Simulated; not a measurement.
**InP3: random displacements**

Aim: for InP3, see what random moves of the atoms cost.

Program: an electronic-structure code. Level of theory: DFT PBEsol, scalar-relativistic, plane waves, PAW. These are calculated values, not measurements.

1 further run of the same task is left out (set aside as unsound or not needed). Runs told in other sessions of the task aren't counted.

## (1) The system as given

Symmetry: R-3m, No. 166, trigonal system. Conventional cell: a = 7.430 Å, b = 7.430 Å, c = 9.838 Å, α = 90.00°, β = 90.00°, γ = 120.00°. In (site symmetry 3m) is surrounded by 6 P at 2.64 to 2.87 Å. Around P (site symmetry m) lie 2 P at 2.21 Å and 2 In at 2.64 to 2.87 Å.

As a file:

```cif
data_structure
_symmetry_space_group_name_H-M 'R-3m:H'
_symmetry_Int_Tables_number 166
_cell_length_a 7.4300
_cell_length_b 7.4300
_cell_length_c 9.8381
_cell_angle_alpha 90.000
_cell_angle_beta 90.000
_cell_angle_gamma 120.000
_cell_volume 470.35
loop_
_atom_site_label
_atom_site_type_symbol
_atom_site_symmetry_multiplicity
_atom_site_Wyckoff_symbol
_atom_site_fract_x
_atom_site_fract_y
_atom_site_fract_z
_atom_site_occupancy
In1 In 6 c 0.33333 0.66667 0.93995 1
P1 P 18 h 0.51784 0.48216 0.27687 1
```

It is the result of an earlier relaxation at this level (volume 19.60 Å³/atom; gap on the mesh: none (metal)).

## (2) The reference cell

The reference gives a free energy of -15491.8755 eV, pressure 0.00 GPa, largest force 0.006 eV/Å and gap on the mesh none (metal). It was computed beforehand with the settings of the runs below.

## (3) Setting up random displacements

All atoms are moved at random with no net shift, in some cells together with a random strain.

## (4) rms move = 0.054 Å

Contents of input.yaml:

```yaml
crystal:
  lattice:
    - [3.712575429, 2.1136393242, 3.2916632734]
    - [-3.7576649542, 2.1905298077, 3.2924526135]
    - [0.0440443493, -4.3317854387, 3.3101201578]
  atoms:
    - { symbol: In, position: [0.2735150538, 0.2636481212, 0.2663988694] }
    - { symbol: In, position: [0.7221756604, 0.7398842177, 0.7264468981] }
    - { symbol: P, position: [0.8003636107, 0.2440324028, 0.798936066] }
    - { symbol: P, position: [0.7935092331, 0.7976366121, 0.242965749] }
    - { symbol: P, position: [0.2468526407, 0.8011477682, 0.7883429823] }
    - { symbol: P, position: [0.2012853339, 0.7604691293, 0.2071692561] }
    - { symbol: P, position: [0.7542580113, 0.200507173, 0.2128088151] }
    - { symbol: P, position: [0.2080404562, 0.1926745757, 0.756931364] }
basis:
  ecutwfc: 420
kpoints:
  mp_grid: { grid: [6, 6, 6] }
hamiltonian:
  xc: pbesol
scf:
  occupations: { method: gaussian, width: 0.15 }
output:
  forces: true
  stress: true
  eigenvalues: true
```

Launch:

```sh
dft run input.yaml --threads 2 --pin off --max-ram 5120MiB --backend cpu --events-out ev --progress --plain --runs-dir out
```

The program printed, shortened:

```text
Warning: RAYON_NUM_THREADS=2 ignored (pool sized by the plan → 2); use --threads N
[...]
Pseudopotentials: kind: paw
Pseudopotential: In, paw, valence charge 13, recommended cutoff 420 eV (normal), In.paw
Pseudopotential: P, paw, valence charge 5, recommended cutoff 420 eV (normal), P.paw
Functional definition: PBEsol
[...]
Crystal: 8 atoms, lattice volume = 159.728 Å³
Basis set: ecut = 420 eV, 3103 PW (Γ), exchange–correlation on 80×80×80 points (8 copies of the dense FFT grid, shifted against one another)
Bands: 36, of which v1, the nominal top of the filled ones, is band 28 counted from 1 (27 counted from 0)
Symmetry: 1 space group operations
Space group: P1 (ITA 1), of the structure as read, at distance tolerance 5.4e-5 Å
k-points: 112 of 216 (time reversal used)
[...]
SCF iter   1: F=—  HF=-15491.752642 eV  |F-HF|=—  |Δ(HF+E_count)|=         —  Δρ=4.44e-3  dr2=4.29e-2  ethr=1.77e-3  ⟨swp⟩=9.5  Hψ=22121  notcnv=0
[...]
SCF iter   7: F=-15491.742099 eV  HF=-15491.742099 eV  |F-HF|=1.76e-8  |Δ(HF+E_count)|=   6.88e-8  Δρ=4.93e-6  dr2=5.56e-8  ethr=1.79e-10  ⟨swp⟩=12.8  Hψ=21892  notcnv=0
[...]
SCF converged after 7 iterations
Free energy (F): -15491.742099 eV
[...]
E sigma→0 (E₀):  -15491.736848 eV
Entropy (-TS):   -0.010501 eV (-1.313 meV/atom)
Fermi energy:    8.238303 eV
[...]
--- Forces (eV/Å), atoms counted from 1 ---
  atom   1  In    -0.37325653    -0.06193232     0.14074854
  atom   2  In     0.48284699     0.01603821     0.07252924
  atom   3  P     -0.21358797    -0.28716171     0.04765030
  atom   4  P      0.06067155    -0.09474323    -0.22210762
  atom   5  P      0.28848526    -0.98651875    -0.45030164
  atom   6  P      0.36384380     0.32825462    -0.30255360
  atom   7  P      0.01539988     0.56934401     0.11009921
  atom   8  P     -0.62440361     0.51671905     0.60393727
[...]
--- Stress (GPa, compression-positive) ---
        0.441707       0.827467       0.420570
        0.827467      -2.055361       1.842115
        0.420570       1.842115       0.057392
  P = ⅓ Tr σ = -0.5188 GPa (-5.188 kbar)
--- Band table (eV; the first three rows and the last of 112) ---
[...]
```

It took 9.6 s on 2 threads of AMD EPYC 9R45 (Zen 5), shared host; peak memory 0.74 GiB.

## (5) At rms move = 0.130 Å

Contents of input.yaml:

```yaml
crystal:
  lattice:
    - [3.7025903206, 2.1247836288, 3.1797308524]
    - [-3.579120111, 1.9848829461, 3.1313605536]
    - [-0.0594224404, -4.4044745376, 3.3483623842]
  atoms:
    - { symbol: In, position: [0.2550249764, 0.2983979696, 0.250156714] }
    - { symbol: In, position: [0.743525984, 0.7255451413, 0.7143583294] }
    - { symbol: P, position: [0.771022906, 0.2247427801, 0.8008060526] }
    - { symbol: P, position: [0.8079413642, 0.7893015769, 0.2549389676] }
    - { symbol: P, position: [0.2372903643, 0.802252479, 0.7867313222] }
    - { symbol: P, position: [0.2270284913, 0.7575581621, 0.1990080151] }
    - { symbol: P, position: [0.7678282267, 0.2031609019, 0.2251543055] }
    - { symbol: P, position: [0.190337687, 0.1990409892, 0.7688462938] }
basis:
  ecutwfc: 420
kpoints:
  mp_grid: { grid: [6, 6, 6] }
hamiltonian:
  xc: pbesol
scf:
  occupations: { method: gaussian, width: 0.15 }
output:
  forces: true
  stress: true
  eigenvalues: true
```

Launch:

```sh
dft run input.yaml --threads 2 --pin off --max-ram 5120MiB --backend cpu --events-out ev --progress --plain --runs-dir out
```

The program printed, shortened:

```text
[...]
SCF converged after 7 iterations
Free energy (F): -15490.980768 eV
[...]
E sigma→0 (E₀):  -15490.974567 eV
Entropy (-TS):   -0.012401 eV (-1.550 meV/atom)
Fermi energy:    9.098830 eV
[...]
--- Forces (eV/Å), atoms counted from 1 ---
  atom   1  In     1.86048881    -1.16846772    -0.14770147
  atom   2  In    -0.13643948    -0.52215270    -0.34322888
  atom   3  P     -0.12975474    -0.40140892     1.15014301
  atom   4  P      0.58491760    -0.00974526    -0.74091149
  atom   5  P      1.93283825    -1.21947206    -0.48063792
  atom   6  P     -1.41577154     0.89584879     0.57331687
  atom   7  P     -1.09790933     0.70744328    -0.71572522
  atom   8  P     -1.59835972     1.71793344     0.70475092
[...]
--- Stress (GPa, compression-positive) ---
        8.597668      -5.606581      -5.831284
       -5.606581       1.806466       6.103439
       -5.831284       6.103440       3.777216
  P = ⅓ Tr σ = 4.7271 GPa (47.271 kbar)
--- Band table (eV; the first three rows and the last of 112) ---
[...]
```

It took 8.5 s on 2 threads of AMD EPYC 9R45 (Zen 5), shared host; peak memory 0.72 GiB.

## (6) At rms move = 0.099 Å

Contents of input.yaml:

```yaml
crystal:
  lattice:
    - [3.7149867798, 2.1448486173, 3.2793762812]
    - [-3.7149867798, 2.1448486173, 3.2793762812]
    - [0.0, -4.2896972347, 3.2793762812]
  atoms:
    - { symbol: In, position: [0.2867254318, 0.280260623, 0.2617064121] }
    - { symbol: In, position: [0.7423274204, 0.7093097717, 0.7297409425] }
    - { symbol: P, position: [0.7802087061, 0.2420321806, 0.8059127874] }
    - { symbol: P, position: [0.7889742167, 0.7992383526, 0.2555747617] }
    - { symbol: P, position: [0.2440989463, 0.7909392058, 0.7798252951] }
    - { symbol: P, position: [0.1935881104, 0.7694100904, 0.1943204673] }
    - { symbol: P, position: [0.7628971927, 0.2008751642, 0.2257484522] }
    - { symbol: P, position: [0.2011799758, 0.2079346116, 0.7471708817] }
basis:
  ecutwfc: 420
kpoints:
  mp_grid: { grid: [6, 6, 6] }
hamiltonian:
  xc: pbesol
scf:
  occupations: { method: gaussian, width: 0.15 }
output:
  forces: true
  stress: true
  eigenvalues: true
  write_density: true
  write_potential: true
  elf: true
  volumetric_format: npy
```

Launch:

```sh
dft run input.yaml --threads 2 --pin off --max-ram 5120MiB --backend cpu --events-out ev --progress --plain --runs-dir out
```

The program printed:

```text
Warning: RAYON_NUM_THREADS=2 ignored (pool sized by the plan → 2); use --threads N
Engine: dft, x86_64-unknown-linux-gnu
Pseudopotentials: kind: paw
Pseudopotential: In, paw, valence charge 13, recommended cutoff 420 eV (normal), In.paw
Pseudopotential: P, paw, valence charge 5, recommended cutoff 420 eV (normal), P.paw
Functional definition: PBEsol
  exchange = pbesol_x
  correlation = pbesol_c
Crystal: 8 atoms, lattice volume = 156.782 Å³
Basis set: ecut = 420 eV, 3035 PW (Γ), exchange–correlation on 80×80×80 points (8 copies of the dense FFT grid, shifted against one another)
Bands: 36, of which v1, the nominal top of the filled ones, is band 28 counted from 1 (27 counted from 0)
Symmetry: 1 space group operations
Space group: P1 (ITA 1), of the structure as read, at distance tolerance 5.4e-5 Å
k-points: 112 of 216 (time reversal used)
Non-local potential: In, projectors of the file, l = 0: 2, l = 1: 2, l = 2: 2, l = 3: 2
Non-local potential: P, projectors of the file, l = 0: 2, l = 1: 2, l = 2: 2
PAW form: soft (Blöchl's): semilocal exchange-correlation on the pseudo side does not see the compensation charge
PAW frozen core: In, regenerated for the run's functional, and the local potential with it (the file was generated under x = pbe(κ = 0.804, μ = 0.2195149727645171), c = pbe(β = 0.06672455060314922))
PAW frozen core: P, regenerated for the run's functional, and the local potential with it (the file was generated under x = pbe(κ = 0.804, μ = 0.2195149727645171), c = pbe(β = 0.06672455060314922))
PAW one-centre angular grid: In, 590 points (default); XC on 64 Gauss nodes
PAW one-centre angular grid: P, 110 points (default); XC on 64 Gauss nodes
Initial density: superposition of atomic densities (neutral atoms: chi_scale 0, normalization atom), corrected by the library's trained network
Initial wavefunctions: pseudopotential atomic-orbital guess
Functional: x = pbesol(κ = 0.804, μ = 0.12345679012345678), c = pbesol(β = 0.046)
SCF iter   1: F=—  HF=-15491.712645 eV  |F-HF|=—  |Δ(HF+E_count)|=         —  Δρ=4.38e-3  dr2=4.00e-2  ethr=1.77e-3  ⟨swp⟩=9.4  Hψ=22134  notcnv=0
preconditioner: auto → Kerker (q_TF=auto, 2.298 Å⁻¹)  [metal: Δε(μ)=0.033 eV  Ē_g=11.590 eV  σ=0.150 eV  W_gap=0.12  n_scr=26 (ndim 8)  ℏωp=22.2 eV  f_vac=0.000  D(μ)=0.97/eV (n_scr^D=0)]
SCF iter   2: F=—  HF=-15491.706332 eV  |F-HF|=—  |Δ(HF+E_count)|=   6.31e-3  Δρ=2.57e-3  dr2=1.46e-2  ethr=7.13e-5  ⟨swp⟩=2.2  Hψ=6832  notcnv=0  defer=1
SCF iter   3: F=—  HF=-15491.702543 eV  |F-HF|=—  |Δ(HF+E_count)|=   3.79e-3  Δρ=4.96e-4  dr2=3.50e-4  ethr=2.60e-5  ⟨swp⟩=2.3  Hψ=6151  notcnv=0  defer=1
SCF iter   4: F=—  HF=-15491.702549 eV  |F-HF|=—  |Δ(HF+E_count)|=   6.23e-6  Δρ=1.48e-4  dr2=4.89e-5  ethr=6.25e-7  ⟨swp⟩=2.6  Hψ=7750  notcnv=0  defer=1
SCF iter   5: F=—  HF=-15491.702557 eV  |F-HF|=—  |Δ(HF+E_count)|=   7.90e-6  Δρ=4.05e-5  dr2=3.72e-6  ethr=8.73e-8  ⟨swp⟩=2.7  Hψ=5914  notcnv=0  defer=1
SCF iter   6: F=—  HF=-15491.702558 eV  |F-HF|=—  |Δ(HF+E_count)|=   1.33e-6  Δρ=1.59e-5  dr2=5.81e-7  ethr=6.65e-9  ⟨swp⟩=2.4  Hψ=6750  notcnv=0  defer=1
SCF iter   7: F=-15491.702558 eV  HF=-15491.702558 eV  |F-HF|=1.05e-8  |Δ(HF+E_count)|=   3.35e-8  Δρ=3.56e-6  dr2=3.26e-8  ethr=1.79e-10  ⟨swp⟩=17.9  Hψ=34498  notcnv=0
SCF 1 converged in 7 iterations: F = -15491.702558 eV  dr2 = 3.26e-8
SCF converged after 7 iterations
Free energy (F): -15491.702558 eV
Harris-Foulkes:  -15491.702558 eV  (|F-HF|=1.05e-8)
Internal energy: -15491.691417 eV  (E = F + TS)
E sigma→0 (E₀):  -15491.696987 eV
Entropy (-TS):   -0.011141 eV (-1.393 meV/atom)
Fermi energy:    8.490468 eV
--- Per-component energies (eV) ---
  E_band       = -9.612351
  E_kinetic    = 907.412461
  E_local      = -2829.390964  (includes V_loc(G=0)·N_el)
  E_nonlocal   = 941.850757
  E_hartree    = 1093.729429
  E_xc         = -792.853972
  E_vxc        = -563.976842  (∫ρ·V_xc dr)
  E_paw        = -11493.821206  (= ΣΔE_a)
  E_vpaw       = -652.964988  (= ΣTr[D̂ρ^β])
  E_aug_tail   = 0.000069  (compensation charges beyond the density's cutoff)
  E_ewald      = -3319.366371
  E_core_change = 0.748381  (= ΣΔE_core)
  E_smearing   = -0.011141  (= −TS)
  E_closure    = -0.000000  (closes the sum)
  Σ components = -15491.702558   (vs F -15491.702558, Δ=0.00e0)
--- Forces (eV/Å), atoms counted from 1 ---
  atom   1  In    -0.31079760    -0.11403256    -0.10647889
  atom   2  In    -0.55770257    -0.11452711     0.28714444
  atom   3  P      0.89319318    -0.18054788     0.14687236
  atom   4  P      0.21321370     0.23746488    -0.62237160
  atom   5  P     -0.36752094    -0.16760523     0.40656570
  atom   6  P      0.59470293     0.10990330     0.08232716
  atom   7  P     -0.42760976     0.64467028     0.00730903
  atom   8  P     -0.03748059    -0.41532593    -0.20136314
  max |Σ_I F_I| component: 5.06e-6 eV/Å
--- Stress (GPa, compression-positive) ---
        0.291566      -0.900098      -0.022843
       -0.900098      -0.890600       0.600360
       -0.022843       0.600360      -0.127662
  P = ⅓ Tr σ = -0.2422 GPa (-2.422 kbar)
--- Band table (eV; the first three rows and the last of 112) ---
  k-point 0: bands = ["-6.0048", "-6.0010", "-5.8293", "-5.7967", "-5.7744", "-5.7513", "-5.7312", "-5.6875", "-5.6651", "-5.6527", "-5.6391", "-2.9668", "-2.7624", "0.1798", "0.3260", "0.6274", "1.7894", "3.2527", "3.4595", "4.1378", "4.9461", "5.0471", "5.3751", "6.2194", "6.2531", "6.5180", "7.7592", "7.8240", "8.2206", "8.3518", "10.4850", "10.6555", "10.8232", "12.1228", "13.0852", "13.1663"]
  k-point 1: bands = ["-6.0167", "-5.9831", "-5.8340", "-5.8014", "-5.7756", "-5.7470", "-5.7321", "-5.6896", "-5.6594", "-5.6413", "-5.5368", "-3.1746", "-2.7438", "-0.0784", "0.1457", "0.9110", "2.0994", "3.1370", "3.4923", "4.2186", "4.7842", "5.2139", "5.4966", "5.7456", "6.1212", "6.7760", "7.3370", "7.6034", "8.2420", "9.5487", "10.7458", "11.0012", "11.2565", "12.2495", "12.5755", "13.3004"]
  k-point 2: bands = ["-6.0180", "-5.9597", "-5.8461", "-5.8061", "-5.7713", "-5.7465", "-5.7321", "-5.6904", "-5.6595", "-5.6438", "-5.2400", "-3.6836", "-2.6627", "-0.2433", "-0.1217", "0.9932", "2.6654", "3.1579", "3.7810", "3.9787", "4.3548", "5.0102", "5.7964", "5.9675", "6.0076", "6.6927", "7.1572", "7.2056", "9.1832", "10.3270", "11.0480", "11.5529", "11.8381", "11.9972", "12.7229", "12.9289"]
  k-point 111: bands = ["-5.9139", "-5.8886", "-5.8273", "-5.7895", "-5.7569", "-5.7559", "-5.7293", "-5.7137", "-5.6756", "-5.6579", "-4.5049", "-3.3803", "-3.2013", "-1.1854", "-1.0694", "-0.0035", "1.1565", "1.3669", "5.1488", "5.6671", "5.7811", "6.6971", "6.8929", "7.5631", "8.4600", "8.5184", "8.6964", "8.7059", "9.9274", "10.0196", "10.0630", "10.2712", "10.4090", "10.6378", "10.7109", "11.5671"]
```

It took 12 s on 2 threads of AMD EPYC 9R45 (Zen 5), shared host; peak memory 0.71 GiB.

Density in a lattice plane of the grid's cell (edges 5.40 and 5.40 Å, at 0.763 of the third edge), which holds In and P.

Values in e/Å³, 12 rows by 12 columns:
```
0.16 0.40 0.70 0.71 0.61 0.33 0.20 0.26 0.46 0.43 0.22 0.13
0.23 0.56 0.50 0.15 0.64 0.57 0.38 0.97 3.24 2.93 0.79 0.21
0.24 0.53 0.65 0.32 0.72 0.60 0.49 2.23 9.11 8.83 2.16 0.32
0.16 0.29 0.53 0.61 0.53 0.34 0.34 1.46 6.10 6.40 1.72 0.28
0.10 0.12 0.19 0.22 0.19 0.13 0.15 0.38 1.12 1.24 0.51 0.17
0.10 0.10 0.13 0.14 0.10 0.07 0.07 0.15 0.32 0.43 0.33 0.18
0.22 0.25 0.33 0.33 0.19 0.09 0.07 0.15 0.39 0.65 0.59 0.35
0.53 0.61 0.62 0.69 0.47 0.17 0.09 0.21 0.59 0.65 0.56 0.67
0.79 0.79 0.20 0.31 0.65 0.24 0.11 0.24 0.64 0.32 0.20 0.79
0.60 0.69 0.38 0.43 0.58 0.22 0.10 0.18 0.53 0.70 0.60 0.68
0.28 0.43 0.69 0.74 0.43 0.16 0.08 0.12 0.27 0.48 0.48 0.34
0.14 0.30 0.59 0.66 0.40 0.17 0.09 0.11 0.18 0.23 0.20 0.14
```
Columns run along the first of these edges and rows up along the second, over one cell in 12 and 12 even steps from the bottom left corner. Atoms in the plane (fractional): In at (0.71, 0.73), P at (0.24, 0.81), P at (0.80, 0.26), P at (0.20, 0.23).

ELF in the same plane.

Ten even steps from '0' (0.00) to '9' (0.92):
```
246889987654322222222211
367875457876422222222112
588730005997422222222223
699840006997422100012223
689973127997322000002223
479998679986322000002222
357899888875322100012222
124567766543222222222221
111223332211122222222221
111122221100112344555542
223455554210014678998764
556778988631125899999876
777777999852126899765677
998522599963136896200379
998300159863136895100389
997200048863136998521489
876422367752125899987788
556678887631014799999876
335789987531012467887643
135789987532111234454321
```
Columns run along the first of these edges and rows up along the second, over one cell in 24 and 20 even steps from the bottom left corner. Atoms in the plane (fractional): In at (0.71, 0.73), P at (0.24, 0.81), P at (0.80, 0.26), P at (0.20, 0.23).

Both are smooth fields of the valence electrons: close to the nuclei they are not physical.

Outside the cores ELF peaks at 0.94 beside P, off the lines to its neighbours, 0.8 Å from P; 0.94 in the shell around P, 0.9 Å from P; 0.93 on the P–In line, 0.9 Å from P.

(Continued in part 2 of 2.)
